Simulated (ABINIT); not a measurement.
Runs of ABINIT 10.8.3 (patched build) on HfB. It takes space group Fm-3m (No. 225, cubic). Conventional cell: a = 4.620 Å, b = 4.620 Å, c = 4.620 Å, α = 90.00°, β = 90.00°, γ = 90.00°. Hf (site symmetry m-3m) is surrounded by 6 B at 2.31 Å. B (site symmetry m-3m) has 6 Hf at 2.31 Å as nearest neighbours. 

| level | gap on the mesh (eV) | pressure (GPa) |
| --- | --- | --- |
| PW91 | none | 30.4 |
| SCAN | none | (a) |
| BLYP | none | 37.4 |
| AM05 | none | 23.6 |
| r2SCAN | none | 30.4 |

Alike in all rows: task band structure; potentials or basis JTH PAW PBE v2.0; no spin polarisation; cell as given; k mesh 10 × 10 × 10; cutoff (eV) 626; smearing fermi-dirac 0.05 eV.

Estimate the missing entries.

(a) 26.1.

Caveats: the PAW data sets were made with another functional, which shifts forces and pressure a little; spin-orbit coupling is left out, which moves the levels of the heavy elements; the pressure on the cell as given is tens of GPa (some runs).

A k mesh can miss the band edges, and the runs leave out spin-orbit coupling on Hf.

A gap of «none» marks a metal or a gap under the smearing width.

Wall-clock times with 2 atoms in the input: BLYP band structure, 47 s; AM05 band structure, 47 s; PW91 band structure, 48 s; SCAN band structure, 2.7 min; r2SCAN band structure, 2.8 min. They ran on one thread of Arm Neoverse V1. Launch command: `abinit run.abi > log 2>&1`. Each time covers all that its run computed. The hosts were shared with other jobs.
